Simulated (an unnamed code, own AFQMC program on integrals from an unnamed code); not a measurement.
# CH4Ge (singlet): AFQMC on the coupled-cluster ladder at scale of all distances = 1.112, 6-31G

How near does AFQMC come to the top of the ladder for CH4Ge (singlet)?

Computed with the unnamed code, Gaussian basis, and an in-house AFQMC program on its integrals; all values are calculated. Level: 6-31G, frozen cores.

To be run: PBE (unrestricted); r2SCAN (unrestricted); PBE0 (unrestricted); B3LYP (unrestricted); wB97M-V (unrestricted); B2PLYP (unrestricted); CCSD(T) on RHF; CCSDT(Q) on RHF; Phaseless AFQMC, CISD trial on RHF; Phaseless AFQMC, single-determinant trial on RHF; Free-projection AFQMC, CISD trial on RHF; UHF; CCSD(T) on UHF; CCSDT(Q) on UHF; Phaseless AFQMC, CISD trial on UHF; Phaseless AFQMC, single-determinant trial on UHF; Free-projection AFQMC, CISD trial on UHF.

17 further runs of the same task are left out: 7 that didn't finish, 10 set aside as unsound or not needed.

## 1. The system

The geometry derives from a PBE0/def2-TZVP stationary point (not a proven minimum). All distances are scaled together. No spin-orbit coupling is included. The filled d shell of Ge may be among the frozen orbitals whatever the setting's name suggests; the logs give the count.

6 atoms, charge 0, spin multiplicity 1.

Atoms are counted from 1 here; the program's logs count them from 0.

Bond lengths: Ge1–C2 1.967 Å, Ge1–H3 1.697 Å, Ge1–H4 1.697 Å, C2–H5 1.203 Å, C2–H6 1.203 Å. Angles: C2–Ge1–H3 122.6°, C2–Ge1–H4 122.6°, H3–Ge1–H4 114.7°, Ge1–C2–H5 121.4°, Ge1–C2–H6 121.4°, H5–C2–H6 117.1°.

## 2. PBE (unrestricted)

File in.yaml:

```yaml
crystal:
  periodic: [false, false, false]
  atoms:
    - {symbol: Ge, position_ang: [0.000000, 0.000000, 0.304532]}
    - {symbol: C, position_ang: [0.000000, 0.000000, -1.662152]}
    - {symbol: H, position_ang: [0.000000, 1.429234, 1.219692]}
    - {symbol: H, position_ang: [0.000000, -1.429234, 1.219692]}
    - {symbol: H, position_ang: [0.000000, 1.026691, -2.290002]}
    - {symbol: H, position_ang: [0.000000, -1.026691, -2.290002]}
basis:
  gaussian: {orbitals: 6-31G}
magnetization: {spin_polarized: true, initial_magnetization: 0}
hamiltonian: {xc: {name: PBE}}
output: {orbitals: {seedname: orbitals}}
```

Started as:

```sh
dft run in.yaml --threads 1 --pin off --events-out ev --progress --plain --max-ram 1382MiB
```

What it wrote:

```text
Functional definition: PBE
  name "PBE"
  cite "Perdew, Burke & Ernzerhof, Phys. Rev. Lett. 77, 3865 (1996) doi:10.1103/PhysRevLett.77.3865"
  parent pbe
  parameter kappa = 0.804
  parameter beta = 0.06672455060314922
  exchange = pbe_x(kappa = kappa, mu = beta*pi^2/3)
  correlation = pbe_c(beta = beta)
505 factors; integrals over basis functions are off by at most 4.9e-4 eV
mean field evaluation 1: about -57588.3387 eV, gradient 4.0e1 eV
mean field evaluation 2: about -57549.1015 eV, gradient 7.1e1 eV
mean field evaluation 4: about -57596.4567 eV, gradient 1.0e1 eV
mean field evaluation 8: about -57597.4627 eV, gradient 2.2e-1 eV
mean field evaluation 16: about -57596.6502 eV, gradient 3.1e0 eV
mean field -57597.46291863 eV, -2116.6677212970 hartree, gradient 1.7e-5 eV, S^2 0.000000; 1 other end points of the search recorded, 0 dependent functions left out
reference -57597.46295024 eV, -2116.6677224589 hartree; 21, 21 occupied and 25, 25 virtual orbitals, 505 factors
Total energy: -57597.46295024 eV, -2116.6677224589 hartree
```

Wall time 1.4 s (1 thread of Arm Neoverse V2, shared host).

From the report: ⟨S²⟩ of the determinant 0.000 (pure singlet: 0.00).

## 3. r2SCAN (unrestricted)

Edit in.yaml of step 2 so:

```diff
@@ -12,3 +12,2 @@
 magnetization: {spin_polarized: true, initial_magnetization: 0}
-hamiltonian: {xc: {name: PBE}}
-output: {orbitals: {seedname: orbitals}}
+hamiltonian: {xc: {name: r2SCAN}}
```

Same command.

What it wrote:

```text
Functional definition: r2SCAN
  name "r2SCAN"
  cite "Furness, Kaplan, Ning, Perdew & Sun, J. Phys. Chem. Lett. 11, 8208 (2020) doi:10.1021/acs.jpclett.0c02405"
  cite "Furness, Kaplan, Ning, Perdew & Sun, J. Phys. Chem. Lett. 11, 9248 (2020) doi:10.1021/acs.jpclett.0c03077"
  parent r2scan
  parameter k0 = 0.174
  parameter k1 = 0.065
  parameter a1 = 4.9479
  exchange = r2scan_x(k0 = k0, k1 = k1, a1 = a1)
  correlation = r2scan_c
505 factors; integrals over basis functions are off by at most 4.9e-4 eV
mean field evaluation 1: about -57599.0496 eV, gradient 3.5e1 eV
mean field evaluation 2: about -57570.0728 eV, gradient 6.2e1 eV
mean field evaluation 4: about -57605.8849 eV, gradient 6.3e0 eV
mean field evaluation 8: about -57606.2476 eV, gradient 1.4e-1 eV
mean field evaluation 16: about -57606.1551 eV, gradient 9.3e-1 eV
mean field -57606.24772898 eV, -2116.9905571228 hartree, gradient 8.7e-6 eV, S^2 0.000000; 1 other end points of the search recorded, 0 dependent functions left out
reference -57606.24774074 eV, -2116.9905575549 hartree; 21, 21 occupied and 25, 25 virtual orbitals, 505 factors
Total energy: -57606.24774074 eV, -2116.9905575549 hartree
```

It took 6.5 s on 1 thread of Arm Neoverse V2, shared host.

From the report: ⟨S²⟩ of the determinant 0.000 (pure singlet: 0.00).

## 4. PBE0 (unrestricted)

Edit in.yaml of step 3 so:

```diff
@@ -12,2 +12,3 @@
 magnetization: {spin_polarized: true, initial_magnetization: 0}
-hamiltonian: {xc: {name: r2SCAN}}
+hamiltonian: {xc: {name: PBE0}}
+output: {orbitals: {seedname: orbitals}}
```

Launched as before.

What it wrote:

```text
Functional definition: PBE0
  name "PBE0"
  cite "Adamo & Barone, J. Chem. Phys. 110, 6158 (1999) doi:10.1063/1.478522"
  cite "Perdew, Burke & Ernzerhof, Phys. Rev. Lett. 77, 3865 (1996) doi:10.1103/PhysRevLett.77.3865"
  parent pbe
  parameter a = 0.25
  parameter kappa = 0.804
  parameter beta = 0.06672455060314922
  exchange = (1 - a)*pbe_x(kappa = kappa, mu = beta*pi^2/3) + a*exact_x
  correlation = pbe_c(beta = beta)
505 factors; integrals over basis functions are off by at most 4.9e-4 eV
mean field evaluation 1: about -57593.3385 eV, gradient 3.1e1 eV
mean field evaluation 2: about -57575.4017 eV, gradient 5.3e1 eV
mean field evaluation 4: about -57598.8677 eV, gradient 2.1e0 eV
mean field evaluation 8: about -57598.9384 eV, gradient 2.5e-1 eV
mean field evaluation 16: about -57598.9387 eV, gradient 4.1e-5 eV
mean field -57598.93870693 eV, -2116.7219555167 hartree, gradient 2.0e-6 eV, S^2 0.000000; 1 other end points of the search recorded, 0 dependent functions left out
reference -57598.93873045 eV, -2116.7219563810 hartree; 21, 21 occupied and 25, 25 virtual orbitals, 505 factors
Total energy: -57598.93873045 eV, -2116.7219563810 hartree
```

It took 3 s on 1 thread of Arm Neoverse V2, shared host.

From the report: ⟨S²⟩ of the determinant 0.000 (pure singlet: 0.00).

## 5. B3LYP (unrestricted)

Edit in.yaml of step 4 so:

```diff
@@ -12,3 +12,2 @@
 magnetization: {spin_polarized: true, initial_magnetization: 0}
-hamiltonian: {xc: {name: PBE0}}
-output: {orbitals: {seedname: orbitals}}
+hamiltonian: {xc: {name: B3LYP}}
```

Launched as before.

What it wrote, cut to the lines that bear on the results:

```text
Functional definition: B3LYP
  name "B3LYP"
  cite "Stephens, Devlin, Chabalowski & Frisch, J. Phys. Chem. 98, 11623 (1994) doi:10.1021/j100096a001"
  cite "Becke, Phys. Rev. A 38, 3098 (1988) doi:10.1103/PhysRevA.38.3098"
  cite "Lee, Yang & Parr, Phys. Rev. B 37, 785 (1988) doi:10.1103/PhysRevB.37.785"
  cite "Vosko, Wilk & Nusair, Can. J. Phys. 58, 1200 (1980) doi:10.1139/p80-159"
[...]
505 factors; integrals over basis functions are off by at most 4.9e-4 eV
[...]
mean field -57608.97209764 eV, -2117.0906758245 hartree, gradient 2.9e-6 eV, S^2 0.000000; 1 other end points of the search recorded, 0 dependent functions left out
reference -57608.97230198 eV, -2117.0906833339 hartree; 21, 21 occupied and 25, 25 virtual orbitals, 505 factors
Total energy: -57608.97230198 eV, -2117.0906833339 hartree
```

Run time: 2.3 s. Hardware: 1 thread of Arm Neoverse V2, shared host.

From the report: ⟨S²⟩ of the determinant 0.000 (pure singlet: 0.00).

## 6. wB97M-V (unrestricted)

Edit in.yaml of step 5 so:

```diff
@@ -12,2 +12,3 @@
 magnetization: {spin_polarized: true, initial_magnetization: 0}
-hamiltonian: {xc: {name: B3LYP}}
+hamiltonian: {xc: {name: wB97M-V}}
+output: {orbitals: {seedname: orbitals}}
```

The command is unchanged.

What it wrote, cut to the lines that bear on the results:

```text
Functional definition: wB97M-V
  name "wB97M-V"
  cite "Mardirossian & Head-Gordon, J. Chem. Phys. 144, 214110 (2016) doi:10.1063/1.4952647"
  cite "Becke, J. Chem. Phys. 107, 8554 (1997) doi:10.1063/1.475007"
  cite "Vydrov & Van Voorhis, J. Chem. Phys. 133, 244103 (2010) doi:10.1063/1.3521275"
  # Of w^i u^j: cxij and so on, Table III.
[...]
  gx(w, u) = 1 - cx + cx01*u + cx10*w
  gss(w, u) = css00 + css04*u^4 + css10*w + css20*w^2 + css43*w^4*u^3
  gos(w, u) = cos00 + cos10*w + (cos20 + cos21*u)*w^2 + (cos60 + cos61*u)*w^6
[...]
      + integral(e_c_pw_mod_opposite_spin*gos(b97_w_opposite, b97_u_opposite)) + vv10(b, c)
505 factors; integrals over basis functions are off by at most 4.9e-4 eV
155 factors; integrals over basis functions are off by at most 1.6e-5 eV
[...]
mean field -57603.31521118 eV, -2116.8827890813 hartree, gradient 5.7e-6 eV, S^2 0.000000; 1 other end points of the search recorded, 0 dependent functions left out
reference -57603.31525060 eV, -2116.8827905300 hartree; 21, 21 occupied and 25, 25 virtual orbitals, 505 factors
Total energy: -57603.31525060 eV, -2116.8827905300 hartree
```

Run time: 11 s. Hardware: 1 thread of Arm Neoverse V2, shared host.

From the report: ⟨S²⟩ of the determinant 0.000 (pure singlet: 0.00).

## 7. B2PLYP (unrestricted)

Edit in.yaml of step 6 so:

```diff
@@ -12,3 +12,3 @@
 magnetization: {spin_polarized: true, initial_magnetization: 0}
-hamiltonian: {xc: {name: wB97M-V}}
-output: {orbitals: {seedname: orbitals}}
+hamiltonian: {xc: {name: B2PLYP}}
+correlation: {electrons: outside_noble_gas}
```

The command is unchanged.

What it wrote, cut to the lines that bear on the results:

```text
Functional definition: B2PLYP
  name "B2PLYP"
  cite "Grimme, J. Chem. Phys. 124, 034108 (2006) doi:10.1063/1.2148954"
  cite "Becke, Phys. Rev. A 38, 3098 (1988) doi:10.1103/PhysRevA.38.3098"
  cite "Lee, Yang & Parr, Phys. Rev. B 37, 785 (1988) doi:10.1103/PhysRevB.37.785"
[...]
505 factors; integrals over basis functions are off by at most 4.9e-4 eV
[...]
mean field -57592.45743460 eV, -2116.4837731518 hartree, gradient 2.7e-6 eV, S^2 0.375284; 4 other end points of the search recorded, 0 dependent functions left out
15 core orbitals not correlated: weight in the atoms' cores, before any rotation towards them, 0.997 or more for the frozen orbitals, at most 0.001 for the correlated occupied ones
reference -57592.45756418 eV, -2116.4837779139 hartree; 6, 6 occupied and 25, 25 virtual orbitals, 505 factors
second order -5.43196011 eV of doubles, -0.00000000 eV of singles
Total energy: -57593.92419341 eV, -2116.5376755440 hartree
```

It took 4 s on 1 thread of Arm Neoverse V2, shared host.

From the report: ⟨S²⟩ of the determinant 0.375 (pure singlet: 0.00).

## 8. CCSD(T) on RHF

Edit in.yaml of step 7 so:

```diff
@@ -11,4 +11,3 @@
   gaussian: {orbitals: 6-31G}
-magnetization: {spin_polarized: true, initial_magnetization: 0}
-hamiltonian: {xc: {name: B2PLYP}}
-correlation: {electrons: outside_noble_gas}
+magnetization: {spin_polarized: false}
+correlation: {method: ccsd_t, electrons: outside_noble_gas, hamiltonian_folder: ham}
```

Launched as before.

What it wrote, cut to the lines that bear on the results:

```text
Functional definition: HF
  name "HF"
  cite "Fock, Z. Phys. 61, 126 (1930) doi:10.1007/BF01340294"
  parent pbe
[...]
505 factors; integrals over basis functions are off by at most 4.9e-4 eV
[...]
mean field -57553.92193103 eV, -2115.0676195159 hartree, gradient 1.8e-6 eV, S^2 0.000000; 0 other end points of the search recorded, 0 dependent functions left out; unrestricted orbitals would lower it
15 core orbitals not correlated: weight in the atoms' cores, before any rotation towards them, 0.998 or more for the frozen orbitals, at most 0.001 for the correlated occupied ones
reference -57553.92193103 eV, -2115.0676195159 hartree; 6, 6 occupied and 25, 25 virtual orbitals, 505 factors
second order -4.80562837 eV of doubles, -0.00000000 eV of singles
cycle   1  -5.18294455 eV  change   -3.8e-1 eV  update   9.5e-2
[...]
cycle  10  -5.70039439 eV  change   -1.5e-6 eV  update   5.0e-6
perturbative correction -0.21478638 eV, -0.0078932540 hartree
Total energy: -57559.83711180 eV, -2115.2849983999 hartree
```

It took 0.69 s on 1 thread of Arm Neoverse V2, shared host.

From the report: correlation -5.9152 eV; T1 0.016; largest double amplitude 0.25.

This run also writes the integrals to the folder ham.

## 9. CCSDT(Q) on RHF

Edit in.yaml of step 8 so:

```diff
@@ -12,2 +12,2 @@
 magnetization: {spin_polarized: false}
-correlation: {method: ccsd_t, electrons: outside_noble_gas, hamiltonian_folder: ham}
+correlation: {method: ccsdt_q, electrons: outside_noble_gas}
```

Same command.

What it wrote, cut to the lines that bear on the results:

```text
Functional definition: HF
  name "HF"
  cite "Fock, Z. Phys. 61, 126 (1930) doi:10.1007/BF01340294"
  parent pbe
[...]
883 factors; integrals over basis functions are off by at most 1.5e-7 eV
[...]
mean field -57553.92224790 eV, -2115.0676311608 hartree, gradient 6.2e-6 eV, S^2 0.000000; 0 other end points of the search recorded, 0 dependent functions left out; unrestricted orbitals would lower it
15 core orbitals not correlated: weight in the atoms' cores, before any rotation towards them, 0.998 or more for the frozen orbitals, at most 0.001 for the correlated occupied ones
reference -57553.92224790 eV, -2115.0676311608 hartree; 6, 6 occupied and 25, 25 virtual orbitals, 883 factors
second order -4.80574007 eV of doubles, -0.00000000 eV of singles
cycle   1  -5.18299471 eV  change   -3.8e-1 eV  update   1.0e-1
[...]
cycle  15  -5.92751359 eV  change   -5.5e-7 eV  update   2.4e-7
perturbative correction -0.02139505 eV, -0.0007862536 hartree
Total energy: -57559.87115654 eV, -2115.2862495211 hartree
```

Wall time 3.2 s (1 thread of Arm Neoverse V2, shared host).

From the report: correlation -5.9489 eV; T1 0.015; largest double amplitude 0.26.

## 10. Phaseless AFQMC, CISD trial on RHF

It reads the integrals that the CCSD(T) run on this determinant wrote.

Started as:

```sh
afqmc ham --method phaseless --trial cisd --walkers 90 --populations 1 --least-time 40 --time-step 0.005 --steps-per-block 50 --equilibration-blocks 28 --max-blocks 300 --target-error 0.00042 --factor-cut 1e-05 --seed 8149 --release-times 0.24,0.51,0.99,1.62,2.4 --release-step 0.03 --release-every 4 --taylor-order 6
```

What it wrote:

```text
orbitals 31  electrons 6 6  factors 250 of 505
reference energy -2115.06761952 Eh
CCSD correlation -0.20948584 Eh in 10 cycles, weight of the determinant in the CISD state 0.8332
energy of the start -2115.277105 Eh
 block  time / (1/Eh)  mean weight  energy / Eh
     1     0.250  1.0012  -2115.273163
     2     0.500  1.0011  -2115.273912
     3     0.750  1.0003  -2115.277336
     4     1.000  1.0000  -2115.275483
     5     1.250  1.0005  -2115.277469
     6     1.500  0.9994  -2115.283631
     7     1.750  1.0014  -2115.291706
     8     2.000  1.0005  -2115.286418
     9     2.250  1.0001  -2115.283770
    10     2.500  0.9988  -2115.293422
    17     4.250  0.9992  -2115.288276
    25     6.250  0.9987  -2115.285380
    33     8.250  1.0007  -2115.332452
    41    10.250  1.0006  -2115.283437
    49    12.250  1.0014  -2115.280835
    57    14.250  1.0013  -2115.290528
    65    16.250  0.9998  -2115.293706
    73    18.250  0.9991  -2115.290573
    81    20.250  1.0009  -2115.286980
    89    22.250  1.0001  -2115.282544
    97    24.250  1.0000  -2115.277474
   105    26.250  0.9983  -2115.279768
   113    28.250  0.9998  -2115.283604
   121    30.250  1.0010  -2115.286456
   129    32.250  1.0000  -2115.286873
   137    34.250  1.0000  -2115.284716
   145    36.250  1.0010  -2115.283319
   153    38.250  0.9990  -2115.289024
   161    40.250  0.9985  -2115.292868
   169    42.250  0.9992  -2115.284909
   177    44.250  0.9992  -2115.282878
   185    46.250  1.0015  -2115.290517
   193    48.250  1.0002  -2115.280043
   201    50.250  1.0002  -2115.287574
   209    52.250  1.0019  -2115.285172
   217    54.250  1.0019  -2115.283695
   225    56.250  1.0006  -2115.285666
   233    58.250  0.9997  -2115.290890
   241    60.250  0.9993  -2115.284061
   249    62.250  0.9992  -2115.285236
   257    64.250  1.0001  -2115.300266
   265    66.250  1.0005  -2115.279783
   273    68.250  1.0013  -2115.303130
   281    70.250  1.0002  -2115.285851
   289    72.250  0.9992  -2115.284734
   297    74.250  1.0005  -2115.281945
   305    76.250  1.0003  -2115.281989
   313    78.250  0.9996  -2115.280190
   321    80.250  1.0014  -2115.284996
blocks merged  error / Eh  count
     1  0.000362  300
     2  0.000427  150
     4  0.000530  75
     8  0.000533  37
    16  0.000509  18
    32  0.000423  9
released: time / (1/Eh)  energy / Eh  error  mean overlap
  0.24  -2115.285388  0.000565  1.0021
  0.51  -2115.285910  0.000549  1.0036
  0.99  -2115.286079  0.000470  0.9946
  1.62  -2115.286087  0.000518  1.0082
  2.40  -2115.286493  0.000546  0.9895
energy -2115.285454 +/- 0.000533 Eh
```

Energy -57559.8495 ± 0.0145 eV. Caveats: constraint bias not in the error.

## 11. Phaseless AFQMC, single-determinant trial on RHF

It reads the integrals that the CCSD(T) run on this determinant wrote.

Started as:

```sh
afqmc ham --method phaseless --trial hf --walkers 180 --populations 1 --least-time 40 --time-step 0.005 --steps-per-block 20 --equilibration-blocks 112 --max-blocks 600 --target-error 0.00126 --factor-cut 1e-05 --seed 8690 --taylor-order 6
```

What it wrote:

```text
orbitals 31  electrons 6 6  factors 250 of 505
reference energy -2115.06761952 Eh
CCSD correlation -0.20948584 Eh in 10 cycles, weight of the determinant in the CISD state 0.8332
energy of the start -2115.067620 Eh
 block  time / (1/Eh)  mean weight  energy / Eh
     1     0.100  1.0008  -2115.098431
     2     0.200  1.0006  -2115.121105
     3     0.300  1.0027  -2115.140261
     4     0.400  1.0008  -2115.164050
     5     0.500  1.0013  -2115.182568
     6     0.600  1.0014  -2115.210260
     7     0.700  1.0011  -2115.227213
     8     0.800  1.0027  -2115.233498
     9     0.900  1.0015  -2115.234812
    10     1.000  0.9998  -2115.240012
    18     1.800  0.9997  -2115.258915
    35     3.500  1.0005  -2115.267119
    52     5.200  1.0001  -2115.293775
    69     6.900  1.0001  -2115.283199
    86     8.600  0.9992  -2115.258095
   103    10.300  0.9996  -2115.266984
   120    12.000  0.9998  -2115.282253
   137    13.700  1.0008  -2115.289488
   154    15.400  0.9999  -2115.268956
   171    17.100  1.0014  -2115.306207
   188    18.800  0.9995  -2115.286494
   205    20.500  0.9995  -2115.307208
   222    22.200  0.9997  -2115.276192
   239    23.900  0.9990  -2115.277304
   256    25.600  1.0005  -2115.274580
   273    27.300  0.9997  -2115.297624
   290    29.000  0.9999  -2115.246810
   307    30.700  1.0000  -2115.287526
   324    32.400  1.0007  -2115.364882
   341    34.100  1.0009  -2115.275075
   358    35.800  0.9990  -2115.255653
   375    37.500  1.0024  -2115.466633
   392    39.200  1.0003  -2115.281315
   409    40.900  0.9985  -2115.255269
   426    42.600  1.0000  -2115.252683
   443    44.300  1.0007  -2115.305034
   460    46.000  1.0003  -2115.294618
   477    47.700  1.0002  -2115.285581
   494    49.400  1.0012  -2115.260000
   511    51.100  0.9987  -2115.275722
   528    52.800  1.0010  -2115.294443
   545    54.500  1.0008  -2115.265387
   562    56.200  1.0005  -2115.266629
   579    57.900  0.9988  -2115.264424
   596    59.600  1.0006  -2115.283251
   613    61.300  0.9983  -2115.279094
   630    63.000  0.9995  -2115.333109
   647    64.700  1.0042  -2115.408412
   664    66.400  1.0016  -2115.284729
   681    68.100  0.9993  -2115.275572
   698    69.800  0.9997  -2115.267978
blocks merged  error / Eh  count
     1  0.001049  600
     2  0.001417  300
     4  0.001857  150
     8  0.002318  75
    16  0.002560  37
    32  0.002479  18
    64  0.001782  9
energy -2115.285705 +/- 0.002560 Eh
```

Energy -57559.8563 ± 0.0697 eV. Caveats: constraint bias not in the error; error above the target.

## 12. Free-projection AFQMC, CISD trial on RHF

It reads the integrals that the CCSD(T) run on this determinant wrote.

Started as:

```sh
afqmc ham --method free --trial cisd --walkers 90 --time-step 0.03 --max-blocks 80 --target-error 0.00042 --factor-cut 1e-05 --seed 6300 --times 0,0.21,0.42,0.81,1.2,1.8,2.4,3 --taylor-order 8
```

What it wrote:

```text
orbitals 31  electrons 6 6  factors 250 of 505
reference energy -2115.06761952 Eh
CCSD correlation -0.20948584 Eh in 10 cycles, weight of the determinant in the CISD state 0.8332
repeat  energy at the last time / Eh  error
    10  -2115.285339  0.001964
    20  -2115.284380  0.001191
    30  -2115.285189  0.000968
    40  -2115.285444  0.000818
    50  -2115.285880  0.000751
    60  -2115.285217  0.000670
    70  -2115.285287  0.000599
    80  -2115.285389  0.000578
time / (1/Eh)  energy / Eh  error  mean overlap
  0.00  -2115.277977  0.000667  1.2046
  0.21  -2115.281504  0.000567  1.2052
  0.42  -2115.283036  0.000503  1.2030
  0.81  -2115.284837  0.000437  1.2091
  1.20  -2115.285215  0.000372  1.2176
  1.80  -2115.286126  0.000524  1.2295
  2.40  -2115.286350  0.000477  1.2346
  3.00  -2115.285389  0.000578  1.2570
energy -2115.285389 +/- 0.000578 Eh
```

Energy -57559.8477 ± 0.0157 eV. Caveats: remainder of the start not in the error.

(Continued in part 2 of 2.)
